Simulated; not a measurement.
# KMnF3 (Pm-3m): the volume at zero pressure, part 2 of 4

Where does the pressure of KMnF3 (Pm-3m) vanish?

DFT PBE+U (U_eff = 3.9 eV on Mn 3d), scalar-relativistic, plane waves, PAW. The steps go on from the part before.

## (4) Volume adjusted, run 3

File input.yaml:

```yaml
crystal:
  lattice:
    - [4.232597836, 0.0, 0.0]
    - [0.0, 4.232597836, 0.0]
    - [0.0, 0.0, 4.232597836]
  atoms:
    - { symbol: K, position: [0.5, 0.5, 0.5] }
    - { symbol: Mn, position: [0.0, 0.0, 0.0], spin: 4.65 }
    - { symbol: F, position: [0.5, 0.0, 0.0] }
    - { symbol: F, position: [0.0, 0.5, 0.0] }
    - { symbol: F, position: [0.0, 0.0, 0.5] }
basis:
  ecutwfc: 300
  ecutrho_ratio: 4
kpoints:
  mp_grid: { grid: [4, 4, 4] }
hamiltonian:
  xc: pbe
  hubbard:
    sites:
      - { species: Mn, l: d, u_eff: 3.9, starting_ns: start.occupation_matrices }
    ns_hold: { iters: 6 }
scf:
  occupations: { method: gaussian, width: 0.05 }
  lower_state_search: "off"
output:
  forces: true
  stress: true
  eigenvalues: true
  populations: true
  hubbard: { sites: [{ species: Mn, l: d }] }
magnetization:
  spin_polarized: true
```

start.occupation_matrices holds the open shells' occupation matrices from the neighbouring geometry.

The run is started by

```console
dft run input.yaml --threads 2 --pin off --max-ram 5120MiB --backend cpu --events-out ev --progress --plain --runs-dir out
```

The log of the run:

```text
Warning: basis.ecutwfc = 300 eV is below the records' recommended 420 eV, and the density's cutoff is lower with it unless basis.ecutrho_ratio is high enough to keep the records' density cutoff: compare with a run at a higher cutoff
Warning: basis.ecutrho_ratio = 4 (ecutrho = 1200 eV) is below the records' recommended 1680 eV
Warning: RAYON_NUM_THREADS=2 ignored (pool sized by the plan → 2); use --threads N
K: projections on atomic orbitals take those of the free atom [Ne] 3s2 3p6 4s1, of charge +0.00 (hamiltonian.pseudopotentials.projection_atoms); the dataset's partial waves leave at most 2.3e-7 of an orbital's norm unspanned inside its sphere
Mn: projections on atomic orbitals take those of the free atom [Ne] 3s2 3p6 3d5 4s2, of charge +0.00 (hamiltonian.pseudopotentials.projection_atoms); the dataset's partial waves leave at most 9.0e-7 of an orbital's norm unspanned inside its sphere
F: projections on atomic orbitals take those of the free atom [He] 2s2 2p5, of charge +0.00 (hamiltonian.pseudopotentials.projection_atoms); the dataset's partial waves leave at most 1.6e-8 of an orbital's norm unspanned inside its sphere
hamiltonian.hubbard.sites[].starting_ns: atoms 1 take their starting occupation matrices from start.occupation_matrices, whose run converged (SHA-256 )
Engine: dft, x86_64-unknown-linux-gnu
Pseudopotentials: kind: paw
Pseudopotential: K, paw, valence charge 9, recommended cutoff 420 eV (normal), K.paw
Pseudopotential: Mn, paw, valence charge 15, recommended cutoff 420 eV (normal), Mn.paw
Pseudopotential: F, paw, valence charge 7, recommended cutoff 420 eV (normal), F.paw
Functional definition: PBE
  parameter kappa = 0.804
  parameter beta = 0.06672455060314922
  exchange = pbe_x(kappa = kappa, mu = beta*pi^2/3)
  correlation = pbe_c(beta = beta)
Crystal: 5 atoms, lattice volume = 75.827 Å³
Basis set: ecut = 300 eV, 895 PW (Γ), exchange–correlation on 48×48×48 points (8 copies of the dense FFT grid, shifted against one another)
Bands: 30, of which v1, the nominal top of the filled ones, is band 23 counted from 1 (22 counted from 0)
Symmetry: 48 space group operations
Space group: Pm-3m (ITA 221), of the structure as read, at distance tolerance 4.2e-5 Å
Magnetic group: BNS 221.92 (UNI 1594), of the structure as read, at distance tolerance 4.2e-5 Å
k-points: 10 of 64
Non-local potential: K, projectors of the file, l = 0: 3, l = 1: 2, l = 2: 2
Non-local potential: Mn, projectors of the file, l = 0: 3, l = 1: 2, l = 2: 3, l = 3: 1
Non-local potential: F, projectors of the file, l = 0: 2, l = 1: 2, l = 2: 1
PAW form: soft (Blöchl's): semilocal exchange-correlation on the pseudo side does not see the compensation charge
PAW one-centre angular grid: K, 110 points (default); XC on 64 Gauss nodes
PAW one-centre angular grid: Mn, 590 points (default); XC on 64 Gauss nodes
PAW one-centre angular grid: F, 110 points (default); XC on 64 Gauss nodes
Initial density: superposition of atomic densities (chi_scale 0.1, normalization cell, long waves kept (reshape's long-wave potential 0.00 eV rms))
Starting moments: Σ|m| = 4.65 μB on 1 of 5 sites
Initial wavefunctions: pseudopotential atomic-orbital guess
Functional: x = pbe(κ = 0.804, μ = 0.2195149727645171), c = pbe(β = 0.06672455060314922)
SCF iter   1: F=—  HF=-7878.722234 eV  |F-HF|=—  |Δ(HF+E_count)|=         —  Δρ=4.23e-1 (↑1.76e-1 ↓4.23e-1)  dr2=2.51e2  dr2_m=1.50e1  M=1.790 μB ∫|m|=1.790 μB  β_m=0.30  ethr=3.10e-3  ⟨swp⟩=6.2  Hψ=2540  notcnv=0
preconditioner: auto → Kerker (q_TF=auto, 2.501 Å⁻¹)  [metal: Δε(μ)=0.021 eV  Ē_g=13.055 eV  σ=0.050 eV  W_gap=0.23  n_scr=18 (ndim 8)  ℏωp=25.2 eV  f_vac=0.018  D(μ)=12.48/eV (n_scr^D=202)]
spin=Collinear: Kerker preconditioning applied to the charge; magnetization (m = ρ↑ − ρ↓) channel mixes plain (no charge-response kernel on spin).
SCF iter   2: F=—  HF=-7864.504468 eV  |F-HF|=—  |Δ(HF+E_count)|=    1.42e1  Δρ=9.35e-2 (↑5.42e-2 ↓9.35e-2)  dr2=6.12e0  dr2_m=1.64e0  M=5.000 μB ∫|m|=5.000 μB  β_m=1.00  ethr=3.10e-3  ⟨swp⟩=4.3  Hψ=1847  notcnv=0  defer=34
preconditioner: auto → Resta (q_TF=auto, 2.501 Å⁻¹)  ε∞=4.2  [insulator: Δε(μ)=0.654 eV  Ē_g=12.746 eV  σ=0.050 eV  W_gap=1.00  n_scr=18 (ndim 8)  ℏωp=23.0 eV  f_vac=0.008  D(μ)=0.00/eV (n_scr^D=0)  ε∞_Penn≈4.2]
spin=Collinear: Resta preconditioning applied to the charge; magnetization (m = ρ↑ − ρ↓) channel mixes plain (no charge-response kernel on spin).
SCF iter   3: F=—  HF=-7863.226446 eV  |F-HF|=—  |Δ(HF+E_count)|=    1.28e0  Δρ=3.55e-2 (↑2.97e-2 ↓3.55e-2)  dr2=2.09e0  dr2_m=2.27e-2  M=5.000 μB ∫|m|=5.003 μB  β_m=1.00  ethr=3.10e-3  ⟨swp⟩=3.2  Hψ=1351  notcnv=0  defer=37
SCF iter   4: F=—  HF=-7863.259281 eV  |F-HF|=—  |Δ(HF+E_count)|=   3.28e-2  Δρ=1.88e-2 (↑1.88e-2 ↓1.05e-2)  dr2=2.82e-1  dr2_m=7.24e-2  M=5.000 μB ∫|m|=5.003 μB  β_m=0.30  ethr=3.10e-3  ⟨swp⟩=3.0  Hψ=1393  notcnv=0  defer=39
Mixer restart at iter 4: flushing history
spin-set hold released at iteration 4 (site moments contracting): the magnetisation degrees of freedom join the quasi-Newton model from the next iteration; the mixer history was flushed
SCF iter   5: F=—  HF=-7863.418179 eV  |F-HF|=—  |Δ(HF+E_count)|=   1.59e-1  Δρ=9.88e-3 (↑9.88e-3 ↓6.70e-3)  dr2=1.04e-1  dr2_m=2.76e-2  M=5.000 μB ∫|m|=5.004 μB  β_m=0.56  ethr=6.27e-4  ⟨swp⟩=2.3  Hψ=961  notcnv=0  defer=33
SCF iter   6: F=—  HF=-7863.617007 eV  |F-HF|=—  |Δ(HF+E_count)|=   1.99e-1  Δρ=3.64e-3 (↑3.64e-3 ↓2.74e-3)  dr2=2.08e-2  dr2_m=2.60e-3  M=5.000 μB ∫|m|=5.004 μB  β_m=0.59  ethr=2.31e-4  ⟨swp⟩=3.0  Hψ=1217  notcnv=0  defer=33
SCF iter   7: F=—  HF=-7863.620880 eV  |F-HF|=—  |Δ(HF+E_count)|=   3.87e-3  Δρ=8.78e-4 (↑8.78e-4 ↓8.35e-4)  dr2=3.09e-3  dr2_m=3.99e-5  M=5.000 μB ∫|m|=5.004 μB  β_m=0.59  ethr=4.62e-5  ⟨swp⟩=2.2  Hψ=1038  notcnv=0  defer=33
Mixer restart at iter 7: flushing history
SCF iter   8: F=—  HF=-7863.621376 eV  |F-HF|=—  |Δ(HF+E_count)|=         —  Δρ=2.77e-4 (↑2.77e-4 ↓1.94e-4)  dr2=1.18e-4  dr2_m=2.23e-5  M=5.000 μB ∫|m|=5.004 μB  β_m=0.59  ethr=6.87e-6  ⟨swp⟩=2.0  Hψ=973  notcnv=0  defer=33
SCF iter   9: F=—  HF=-7863.621415 eV  |F-HF|=—  |Δ(HF+E_count)|=   3.84e-5  Δρ=1.27e-4 (↑9.90e-5 ↓1.27e-4)  dr2=4.61e-5  dr2_m=1.69e-6  M=5.000 μB ∫|m|=5.004 μB  β_m=0.77  ethr=2.61e-7  ⟨swp⟩=2.3  Hψ=860  notcnv=0  defer=33
SCF iter  10: F=—  HF=-7863.621431 eV  |F-HF|=—  |Δ(HF+E_count)|=   1.60e-5  Δρ=6.50e-5 (↑6.50e-5 ↓3.60e-5)  dr2=8.38e-6  dr2_m=5.98e-7  M=5.000 μB ∫|m|=5.004 μB  β_m=0.79  ethr=1.02e-7  ⟨swp⟩=2.1  Hψ=855  notcnv=0  defer=33
SCF iter  11: F=—  HF=-7863.621431 eV  |F-HF|=—  |Δ(HF+E_count)|=   5.78e-7  Δρ=1.47e-5 (↑1.47e-5 ↓9.40e-6)  dr2=3.53e-7  dr2_m=5.02e-8  M=5.000 μB ∫|m|=5.004 μB  β_m=0.90  ethr=1.86e-8  ⟨swp⟩=2.0  Hψ=893  notcnv=0  defer=33
SCF iter  12: F=—  HF=-7863.621431 eV  |F-HF|=—  |Δ(HF+E_count)|=   3.35e-9  Δρ=1.01e-5 (↑9.24e-6 ↓1.01e-5)  dr2=1.62e-7  dr2_m=1.08e-9  M=5.000 μB ∫|m|=5.004 μB  β_m=0.73  ethr=2.22e-10  ⟨swp⟩=9.6  Hψ=2640  notcnv=0
iter 13 met the thresholds in force, and the SCF goes on: an eigenvalue changes by 0.06 meV, over its tolerance of 0.05 meV (output.eigenvalues, Limitations)
SCF iter  13: F=-7863.621431 eV  HF=-7863.621431 eV  |F-HF|=1.69e-9  |Δ(HF+E_count)|=   4.75e-8  Δρ=1.55e-6 (↑1.55e-6 ↓9.02e-7)  dr2=2.59e-9  dr2_m=3.82e-10  M=5.000 μB ∫|m|=5.004 μB  β_m=0.85  ethr=2.22e-10  ⟨swp⟩=3.1  Hψ=1488  notcnv=0
SCF iter  14: F=-7863.621431 eV  HF=-7863.621431 eV  |F-HF|=3.57e-10  |Δ(HF+E_count)|=   2.41e-9  Δρ=2.66e-7 (↑2.66e-7 ↓1.95e-7)  dr2=1.64e-10  dr2_m=3.61e-12  M=5.000 μB ∫|m|=5.004 μB  ethr=5.75e-12  ⟨swp⟩=1.0  Hψ=1528  notcnv=0
SCF 1 converged in 14 iterations: F = -7863.621431 eV  dr2 = 1.64e-10
SCF converged after 14 iterations
an eigenvalue changed by more than its tolerance at an iteration that met the thresholds in force, so the SCF went on 1 time: the last check found none over its tolerance
Magnetization: 5.0000 μB (25.0000 up, 20.0000 down)
Absolute magnetization: 5.0036 μB (∫|ρ↑−ρ↓|, with the PAW one-centre terms)
Spin contamination: 0.0039 ħ² per cell (⟨S²⟩ above its minimum at these occupations)
Per-site moments (μB) at R_I (Å): [(0.0006583301102405882, 1.2345706856468317), (4.2508469655810215, 0.872973303675), (0.05188805483442363, 0.872973303675), (0.051888054834423575, 0.872973303675), (0.05188805483442415, 0.872973303675)]
Free energy (F): -7863.621431 eV
Harris-Foulkes:  -7863.621431 eV  (|F-HF|=3.57e-10)
Internal energy: -7863.621431 eV  (E = F + TS)
E sigma→0 (E₀):  -7863.621431 eV
Fermi energy:    6.883009 eV
--- Per-component energies (eV) ---
  E_band       = -547.364338
  E_kinetic    = 1189.192879
  E_local      = -5008.015676  (includes V_loc(G=0)·N_el)
  E_nonlocal   = 477.626961
  E_hartree    = 1980.917909
  E_xc         = -489.806540
  E_vxc        = -618.885066  (∫ρ·V_xc dr)
  E_hubbard    = 0.410471  (on-site DFT+U / exact-exchange correction)
  E_vhub       = -9.311954  (the Hubbard potential's part of the band-sum identity)
  E_paw        = -2690.638559  (= ΣΔE_a)
  E_vpaw       = -539.840088  (= ΣTr[D̂ρ^β])
  E_aug_tail   = 0.032562  (compensation charges beyond the density's cutoff)
  E_ewald      = -3323.341439
  E_smearing   = -0.000000  (= −TS)
  E_closure    = 0.000000  (closes the sum)
  Σ components = -7863.621431   (vs F -7863.621431, Δ=0.00e0)
--- Specified on-site occupations, and those of the state reported ---
  electrons in the specified blocks: 5.2046 specified, 5.1964 found
  site 1 (l=d) ↓: largest change of an orbital's occupation 0.0026; electrons 0.2176 specified, 0.2089 found; spectral distance 0.0042
  site 1 (l=d) ↑: largest change of an orbital's occupation 0.0001; electrons 4.9869 specified, 4.9874 found; spectral distance 0.0002
--- Forces (eV/Å), atoms counted from 1 ---
  atom   1  K      0.00000000     0.00000000     0.00000000
  atom   2  Mn    -0.00000000     0.00000000     0.00000000
  atom   3  F      0.00000000    -0.00000000     0.00000000
  atom   4  F      0.00000000    -0.00000000     0.00000000
  atom   5  F      0.00000000     0.00000000    -0.00000000
  max |Σ_I F_I| component: 3.13e-29 eV/Å
--- Stress (GPa, compression-positive) ---
        2.448984      -0.000000      -0.000000
        0.000000       2.448984       0.000000
        0.000000       0.000000       2.448984
  P = ⅓ Tr σ = 2.4490 GPa (24.490 kbar)
--- Band table (eV; the first three rows and the last of 20) ---
  k-point 0 ↑: bands = ["-74.9004", "-43.6551", "-43.6551", "-43.6551", "-23.5938", "-17.4468", "-17.1225", "-17.1225", "-7.0594", "-7.0594", "-7.0594", "0.3085", "0.3085", "0.3085", "1.8939", "1.8939", "1.8939", "2.0452", "2.0452", "2.0452", "2.0752", "2.0752", "2.0752", "2.7483", "2.7483", "8.2372", "12.3102", "12.3102", "14.4192", "14.5205"]
[... 3 lines left out ...]
Occupation matrices written to <dir>
--- Löwdin populations: 5 sites ---
  site symbol       q [e]    m [muB]
     0      K      8.1726     0.0022
     1     Mn     13.5523     4.7893
     2      F      7.7138     0.0624
     3      F      7.7138     0.0624
     4      F      7.7138     0.0624
  spilling = 0.002971 (of n_electrons = 45.000000)
--- Occupation matrices: 1 shell (run DFT+U table (all-electron-ortho-atomic); ε = 8.73e-5) ---
  Mn1 d_3D: site group Oh (m-3m)
  Mn1 d_3D up     Tr n = 4.9874  λ = 0.995 0.995 0.999 0.999 0.999  [2× z2 0.50 (Eg 1.00) Eg(1.00) | 3× xz 0.33 (T2g 1.00) T2g(1.00)]
  Mn1 d_3D dn     Tr n = 0.2089  λ = 0.025 0.025 0.025 0.068 0.068  [3× xz 0.33 (T2g 1.00) T2g(1.00) | 2× z2 0.50 (Eg 1.00) Eg(1.00)]
  specified occupation → Mn1 d_3D up: matrix, ‖Δ‖_F = 0.0002, Tr Δ = -0.0005, displaced = 0.0002, d_λ = 0.0002; orbital distance = 0.0000
  specified occupation → Mn1 d_3D dn: matrix, ‖Δ‖_F = 0.0042, Tr Δ = +0.0087, displaced = 0.0044, d_λ = 0.0042; orbital distance = 0.0000
  Tr n, λ and their labels are of the run-group-symmetrised matrices; stabiliser: 48 of 96 elements of G0×{1,Θ} (closed), max defect 2.5e-15 at τ = 1.9e-5
```

Run time: 4.2 s. Hardware: 2 threads of AMD EPYC 7R43 (Zen 3), shared host; peak memory 0.39 GiB.

Read off: volume 15.165 Å³/atom, pressure 2.45 GPa, mesh gap 2.71 eV, moments in the atoms' spheres Mn 4.25; F 0.05 μB.

(Continued in part 3 of 4.)
